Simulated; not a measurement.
# ScCuO2: optics and band edges, part 3 of 4

Aim: levels on a fine mesh, and what follows from them: optical spectra of independent particles, band edges or the Fermi surface. Runs: cell and atoms relaxed (PAW); reference run (PAW); unstrained (PAW); zone-centre phonons (PAW); cell relaxed at -2 GPa (PAW); under -2 GPa (PAW); zone-centre phonons under -2 GPa (PAW); cell relaxed at 2 GPa (PAW); under 2 GPa (PAW).

DFT r²SCAN. Earlier steps stand in the parts before.

### Step 9. The log goes on: cell relaxed at -2 GPa

Output, continued:

```text
SCF iter   3: F=—  HF=-9914.175256 eV  |F-HF|=—  |Δ(HF+E_count)|=   2.62e-6  Δρ=1.00e-4  dr2=2.71e-6  dr2_τ=8.97e-8  ethr=2.76e-8  ⟨swp⟩=2.0  Hψ=2744  notcnv=0  defer=65
SCF iter   4: F=—  HF=-9914.175255 eV  |F-HF|=—  |Δ(HF+E_count)|=   2.63e-7  Δρ=3.30e-5  dr2=1.93e-7  dr2_τ=3.59e-8  ethr=6.45e-9  ⟨swp⟩=2.0  Hψ=1992  notcnv=0  defer=65
SCF iter   5: F=-9914.175255 eV  HF=-9914.175255 eV  |F-HF|=4.40e-9  |Δ(HF+E_count)|=   3.46e-8  Δρ=1.03e-5  dr2=2.48e-8  dr2_τ=4.39e-9  ethr=2.45e-10  ⟨swp⟩=8.1  Hψ=9946  notcnv=0
SCF 4 converged in 5 iterations: F = -9914.175255 eV  dr2 = 2.48e-8
relax step   4: F+E_penalty+E_count = -9914.17525542 eV  Δ(F+E_penalty+E_count) = +1.291e-4 eV  max|allowed force component| = 1.722e-2 eV/Å  Δτ_max = 0.0015 Å  P = -2.002 GPa  Ω = 51.581 Å³  energy of the carried Pulay correction = -5.015e-4 eV  (5 SCF iters, dr2 threshold 1.03e-7 eV, accepted)
Crystal: 4 atoms, lattice volume = 51.579 Å³
iter 1 solved again at ethr=3.95e-9 eV; its pass at ethr=3.10e-3 eV (dr2=1.66e-6 eV) is discarded
SCF iter   1: F=—  HF=-9914.175291 eV  |F-HF|=—  |Δ(HF+E_count)|=         —  Δρ=7.87e-5  dr2=1.58e-6  dr2_τ=3.30e-5  ethr=3.95e-9  ⟨swp⟩=2.0  Hψ=6324  notcnv=0  defer=65
preconditioner: auto → none  [insulator: Δε(μ)=2.472 eV  Ē_g=14.135 eV  n_scr=16 (ndim 8)  ℏωp=29.2 eV  f_vac=0.020  ε∞_Penn≈5.3]
SCF iter   2: F=—  HF=-9914.175293 eV  |F-HF|=—  |Δ(HF+E_count)|=   1.88e-6  Δρ=6.57e-5  dr2=1.31e-6  dr2_τ=4.70e-8  ethr=3.77e-9  ⟨swp⟩=2.0  Hψ=2994  notcnv=0  defer=65
SCF iter   3: F=—  HF=-9914.175293 eV  |F-HF|=—  |Δ(HF+E_count)|=   2.97e-7  Δρ=3.08e-5  dr2=2.53e-7  dr2_τ=1.07e-8  ethr=3.13e-9  ⟨swp⟩=2.0  Hψ=2357  notcnv=0  defer=65
SCF iter   4: F=-9914.175293 eV  HF=-9914.175293 eV  |F-HF|=1.66e-9  |Δ(HF+E_count)|=   2.22e-8  Δρ=1.09e-5  dr2=1.67e-8  dr2_τ=3.84e-9  ethr=4.41e-11  ⟨swp⟩=6.4  Hψ=10313  notcnv=0
SCF 5 converged in 4 iterations: F = -9914.175293 eV  dr2 = 1.67e-8
relax step   5: F+E_penalty+E_count = -9914.17529289 eV  Δ(F+E_penalty+E_count) = -3.746e-5 eV  max|allowed force component| = 4.364e-5 eV/Å  Δτ_max = 0.0006 Å  P = -2.000 GPa  Ω = 51.579 Å³  energy of the carried Pulay correction = -5.001e-4 eV  (4 SCF iters, dr2 threshold 1.85e-8 eV, accepted)
Initial wavefunctions: pseudopotential atomic-orbital guess (no wavefunctions were taken with the density)
iter 1 solved again at ethr=4.80e-8 eV; its pass at ethr=3.10e-3 eV (dr2=2.01e-5 eV) is discarded
SCF iter   1: F=—  HF=-9914.175729 eV  |F-HF|=—  |Δ(HF+E_count)|=         —  Δρ=1.52e-4  dr2=3.07e-7  dr2_τ=6.03e-7  ethr=4.80e-8  ⟨swp⟩=3.0  Hψ=10002  notcnv=0  defer=114
preconditioner: auto → none  [insulator: Δε(μ)=2.472 eV  Ē_g=14.134 eV  n_scr=16 (ndim 8)  ℏωp=29.2 eV  f_vac=0.020  ε∞_Penn≈5.3]
SCF iter   2: F=—  HF=-9914.175780 eV  |F-HF|=—  |Δ(HF+E_count)|=   5.08e-5  Δρ=8.15e-5  dr2=3.49e-7  dr2_τ=1.44e-6  ethr=7.32e-10  ⟨swp⟩=2.0  Hψ=2925  notcnv=0  defer=84
SCF iter   3: F=—  HF=-9914.175793 eV  |F-HF|=—  |Δ(HF+E_count)|=   1.32e-5  Δρ=5.19e-5  dr2=6.91e-7  dr2_τ=1.94e-7  ethr=7.32e-10  ⟨swp⟩=2.0  Hψ=2990  notcnv=0  defer=85
SCF iter   4: F=—  HF=-9914.175795 eV  |F-HF|=—  |Δ(HF+E_count)|=   1.90e-6  Δρ=4.46e-6  dr2=3.62e-9  dr2_τ=3.63e-9  ethr=7.32e-10  ⟨swp⟩=2.0  Hψ=2925  notcnv=0  defer=85
SCF iter   5: F=—  HF=-9914.175795 eV  |F-HF|=—  |Δ(HF+E_count)|=   4.78e-8  Δρ=1.44e-6  dr2=1.79e-10  dr2_τ=2.53e-10  ethr=8.61e-12  ⟨swp⟩=2.0  Hψ=2340  notcnv=0  defer=85
SCF iter   6: F=-9914.175795 eV  HF=-9914.175795 eV  |F-HF|=3.64e-11  |Δ(HF+E_count)|=   7.97e-9  Δρ=2.71e-7  dr2=2.98e-11  dr2_τ=5.57e-12  ethr=1.00e-12  ⟨swp⟩=10.6  Hψ=9203  notcnv=0
SCF 6 converged in 6 iterations: F = -9914.175795 eV  dr2 = 2.98e-11
relax step   6: F+E_penalty+E_count = -9914.17579523 eV  Δ(F+E_penalty+E_count) = -5.023e-4 eV  max|allowed force component| = 6.155e-5 eV/Å  Δτ_max = 0.0000 Å  P = -2.000 GPa  Ω = 51.579 Å³  stress off target by 7.58e-4 GPa  SCF on the basis re-selected at this cell (its energy is not comparable with the rows above)  (6 SCF iters)
basis re-selected at this cell: Δ(F+E_penalty+E_count) = -5.023e-4 eV, ΔP = -0.000 GPa vs the last step (what re-selecting the basis moved, of the pressure what is left beyond the Pulay correction that the steps carried, after the strain that the cell walked since its last selection, with what the two solves' SCF thresholds leave and, on support functions, any second-order correction that the steps lacked; it is no measure of the basis error at this ecutwfc). This SCF's stress stands 7.58e-4 GPa from its target on what of the cell is left free (relax.cell.stress_tol is 5.00e-2 GPa) and its largest allowed force component is 6.16e-5 eV/Å (relax.f_tol is 2.00e-3 eV/Å): within both
SCF converged after 6 iterations
Free energy (F): -9914.175795 eV
Harris-Foulkes:  -9914.175795 eV  (|F-HF|=3.64e-11)
Internal energy: -9914.175795 eV  (E = F + TS)
E sigma→0 (E₀):  -9914.175795 eV
Fermi energy:    9.212524 eV
--- Per-component energies (eV) ---
  E_band       = -680.761182
  E_kinetic    = 915.360290
  E_local      = -6642.520444  (includes V_loc(G=0)·N_el)
  E_nonlocal   = 572.911299
  E_hartree    = 2805.903802
  E_xc         = -331.608511
  E_vxc        = -478.521350  (∫ρ·V_xc dr)
  E_paw        = -2964.927639  (= ΣΔE_a)
  E_vpaw       = -691.548264  (= ΣTr[D̂ρ^β])
  E_aug_tail   = 0.002072  (compensation charges beyond the density's cutoff)
  E_vtau       = 31.747483  (kinetic-family band-sum trace: ∫τ·v_τ [+ j·A + Jᵃ·Aᵃ] dr)
  E_ewald      = -4268.693181
  E_core_change = -0.603482  (= ΣΔE_core)
  E_smearing   = -0.000000  (= −TS)
  E_closure    = -0.000000  (closes the sum)
  Σ components = -9914.175795   (vs F -9914.175795, Δ=0.00e0)
--- Forces (eV/Å), atoms counted from 1 ---
  atom   1  Sc     0.00000000     0.00000000     0.00000000
  atom   2  Cu     0.00000000     0.00000000    -0.00000000
  atom   3  O     -0.00000000     0.00000000    -0.00006155
  atom   4  O      0.00000000     0.00000000     0.00006155
  max |Σ_I F_I| component: 3.47e-18 eV/Å
--- Stress (GPa, compression-positive) ---
       -1.999586       0.000000      -0.000000
        0.000000      -1.999586       0.000000
       -0.000000       0.000000      -2.000758
  P = ⅓ Tr σ = -2.0000 GPa (-20.000 kbar)
--- Band table (eV; the first three rows and the last of 65) ---
  k-point 0: bands = ["-105.8014", "-61.8089", "-61.5650", "-61.5650", "-41.6845", "-19.4943", "-19.1233", "-19.1233", "-10.6435", "-9.3868", "2.4517", "4.5059", "4.5059", "5.8631", "6.4444", "6.8207", "6.8207", "7.8378", "7.8378", "8.2053", "8.2053", "12.0273", "12.8535", "12.8535", "13.7336", "15.9752"]
  k-point 1: bands = ["-105.8014", "-61.8089", "-61.5655", "-61.5651", "-41.6762", "-19.4702", "-19.2175", "-19.1379", "-10.4964", "-9.4568", "2.6265", "4.2853", "4.5946", "5.9505", "6.1210", "6.6283", "7.0057", "7.8189", "7.9018", "8.2394", "8.2562", "12.2389", "12.8198", "13.0611", "13.7088", "15.4281"]
  k-point 2: bands = ["-105.8013", "-61.8087", "-61.5668", "-61.5655", "-41.6561", "-19.4534", "-19.3927", "-19.1731", "-10.1589", "-9.6131", "3.0605", "4.0365", "4.8178", "5.1230", "6.1541", "6.2121", "7.3561", "7.9241", "8.0488", "8.3656", "8.3789", "12.5280", "12.8969", "13.4997", "13.5859", "15.1393"]
  k-point 64: bands = ["-105.8014", "-61.8089", "-61.5650", "-61.5650", "-41.6846", "-19.4968", "-19.1233", "-19.1233", "-10.4748", "-9.6000", "3.7010", "4.1557", "4.7478", "4.7478", "6.0943", "6.0943", "6.5188", "7.8421", "7.8421", "8.8267", "8.8267", "12.8256", "12.8256", "13.3162", "13.4784", "15.5767"]
--- Relaxed structure (5 steps of the walk, 5 accepted, 1 SCFs on fresh bases) ---
  F+E_penalty+E_count = -9914.17579523 eV   max|allowed force component| = 6.155e-5 eV/Å   (the final SCF, on the basis selected at the relaxed cell)
  cell:  # Å, volume = 51.5793 Å³
    - [1.6179585423473681, 0.9341287999619078, 5.687876767354599]
    - [-1.6179585423473681, 0.9341287999619078, 5.687876767354599]
    - [1.6246441696096318e-33, -1.868257599923815, 5.687876767354599]
  atoms:
    - { symbol: Sc, position: [0.5, 0.5, 0.5000000000000001] }
    - { symbol: Cu, position: [1.591527447730631e-20, 1.5915274477306284e-20, 1.5915274477306166e-20] }
    - { symbol: O, position: [0.10711260854591703, 0.10711260854591703, 0.10711260854591703] }
    - { symbol: O, position: [0.8928873914540829, 0.8928873914540829, 0.892887391454083] }
```

Run time: 2.4 min. Hardware: 1 thread of AMD EPYC, shared host; peak memory 0.57 GiB.

Step by step:

| step | energy from step 1 (eV/cell) | largest force component (eV/Å) | pressure (GPa) | volume (Å³) |
| --- | --- | --- | --- | --- |
| 1 | 0.0000 | 0.0002 | 0.00 | 50.84 |
| 2 | 0.0037 | 0.0058 | -1.52 | 51.44 |
| 3 | 0.0051 | 0.0301 | -1.96 | 51.57 |
| 4 | 0.0052 | 0.0172 | -2.00 | 51.58 |
| 5 | 0.0052 | 0.0000 | -2.00 | 51.58 |
| 6 | 0.0047 | 0.0001 | -2.00 | 51.58 |

Step 1 is the start. Step 6 repeats the geometry before on a plane-wave basis chosen anew for that cell, so the energy can jump there without any move; the table keeps such jumps.

| input's cell | before | after | change |
| --- | --- | --- | --- |
| a (Å) | 5.973 | 5.987 | +0.2 % |
| b (Å) | 5.973 | 5.987 | +0.2 % |
| c (Å) | 5.973 | 5.987 | +0.2 % |
| α (°) | 31.23 | 31.36 | +0.12° |
| β (°) | 31.23 | 31.36 | +0.12° |
| γ (°) | 31.23 | 31.36 | +0.12° |
| volume (Å³/atom) | 12.71 | 12.89 | +1.4 % |

### Step 10. Under -2 GPa, PAW

input.yaml reads:

```yaml
crystal:
  lattice:
    - [1.61795854235, 0.93412879996, 5.68787676735]
    - [-1.61795854235, 0.93412879996, 5.68787676735]
    - [0.0, -1.86825759992, 5.68787676735]
  atoms:
    - { symbol: Sc, position: [0.5, 0.5, 0.5] }
    - { symbol: Cu, position: [0.0, 0.0, 0.0] }
    - { symbol: O, position: [0.107112608546, 0.107112608546, 0.107112608546] }
    - { symbol: O, position: [0.892887391454, 0.892887391454, 0.892887391454] }
kpoints:
  mp_grid: { grid: [8, 8, 8] }
scf:
  occupations: { method: fixed }
  convergence: { dr2_threshold: 1.0e-10 }
hamiltonian:
  xc: r2scan
  pseudopotentials: { kind: paw }
output:
  forces: true
  stress: true
  eigenstates:
    kpoints:
      - [0.0, 0.0, 0.0]
      - [0.0, 0.0, 0.5]
      - [0.0, 0.5, 0.0]
      - [0.5, 0.0, 0.0]
      - [0.5, 0.5, 0.5]
      - [-0.5, 0.0, -0.5]
      - [-0.5, -0.5, 0.0]
      - [0.0, -0.5, -0.5]
  eigenvalues: true
```

On the command line:

```sh
dft run input.yaml --threads 1 --pin off --max-ram 3072MiB --backend cpu --events-out ev --progress --plain --runs-dir out
```

Log (excerpt; [...] marks lines left out):

```text
[...]
[... 5 set-up lines as earlier in the session ...]
[...]
Crystal: 4 atoms, lattice volume = 51.579 Å³
[...]
  atom   2  Cu     0.00000000     0.00000000     0.00000000
  atom   3  O      0.00000000     0.00000000    -0.00006459
  atom   4  O      0.00000000    -0.00000000     0.00006459
[...]
--- Stress (GPa, compression-positive) ---
       -1.999591       0.000000       0.000000
        0.000000      -1.999591       0.000000
        0.000000       0.000000      -2.000793
  P = ⅓ Tr σ = -2.0000 GPa (-20.000 kbar)
--- Band table (eV; the first three rows and the last of 65) ---
[... band rows left out ...]
[...]
```

It took 37 s on 1 thread of AMD EPYC, shared host; peak memory 0.53 GiB.

Gap on the 8×8×8 mesh: 2.4725 eV.

### Step 11. Zone-centre phonons under -2 GPa, PAW

input.yaml reads:

```yaml
crystal:
  lattice:
    - [1.61795854235, 0.93412879996, 5.68787676735]
    - [-1.61795854235, 0.93412879996, 5.68787676735]
    - [0.0, -1.86825759992, 5.68787676735]
  atoms:
    - { symbol: Sc, position: [0.5, 0.5, 0.5] }
    - { symbol: Cu, position: [0.0, 0.0, 0.0] }
    - { symbol: O, position: [0.107112608546, 0.107112608546, 0.107112608546] }
    - { symbol: O, position: [0.892887391454, 0.892887391454, 0.892887391454] }
kpoints:
  mp_grid: { grid: [8, 8, 8] }
scf:
  occupations: { method: fixed }
hamiltonian:
  xc: r2scan
  pseudopotentials: { kind: paw }
phonons:
  supercell: [1, 1, 1]
```

On the command line:

```sh
dft run input.yaml --threads 1 --pin off --max-ram 3072MiB --backend cpu --events-out ev --progress --plain --runs-dir out
```

Log (excerpt; [...] marks lines left out):

```text
[...]
[... 5 set-up lines as earlier in the session ...]
[...]
Crystal: 4 atoms, lattice volume = 51.579 Å³
[...]
  largest component of a force at the reference: 6.3e-5 eV/Å
  ASR residual per site (eV/Å²): 2.94e-4 3.92e-6 1.97e-4 1.97e-4
  Γ frequencies (cm⁻¹): 0.00 0.00 0.00 138.45 138.45 338.04 343.33 343.33 383.93 383.93 615.52 688.90
  density of states and harmonic sums: on the 22×22×22 q-mesh, interpolated from the force constants of a 1×1×1 supercell (no non-analytic term)
  largest difference from the sums on the solved wave vectors: F 4.45e-1 eV, S 7.03e-4 and C_V 2.58e-4 eV/K
[...]
```

It took 36 min on 1 thread of AMD EPYC, shared host; peak memory 2.8 GiB.

### Step 12. Cell relaxed at 2 GPa, PAW

input.yaml reads:

```yaml
crystal:
  lattice:
    - [1.60790809576, 0.92832617192, 5.67694771267]
    - [-1.60790809576, 0.92832617192, 5.67694771267]
    - [0.0, -1.85665234384, 5.67694771267]
  atoms:
    - { symbol: Sc, position: [0.5, 0.5, 0.5] }
    - { symbol: Cu, position: [0.0, 0.0, 0.0] }
    - { symbol: O, position: [0.106958100523, 0.106958100523, 0.106958100523] }
    - { symbol: O, position: [0.893041899477, 0.893041899477, 0.893041899477] }
kpoints:
  mp_grid: { grid: [8, 8, 8] }
scf:
  occupations: { method: fixed }
hamiltonian:
  xc: r2scan
  pseudopotentials: { kind: paw }
relax:
  f_tol: 0.002
  max_steps: 80
  cell: { p_target: 2 }
output:
  forces: true
  stress: true
```

On the command line:

```sh
dft run input.yaml --threads 1 --pin off --max-ram 3072MiB --backend cpu --events-out ev --progress --plain --runs-dir out
```

Log (excerpt; [...] marks lines left out):

```text
[...]
[... 5 set-up lines as earlier in the session ...]
[...]
Crystal: 4 atoms, lattice volume = 50.843 Å³
[...]
relax step   3: F+E_penalty+E_count = -9914.17671049 eV  Δ(F+E_penalty+E_count) = +7.560e-4 eV  max|allowed force component| = 2.772e-2 eV/Å  Δτ_max = 0.0015 Å  P = +1.962 GPa  Ω = 50.160 Å³  energy of the carried Pulay correction = +4.679e-4 eV  (4 SCF iters, dr2 threshold 4.00e-7 eV, accepted)
[...]
```

(Continued in part 4 of 4.)
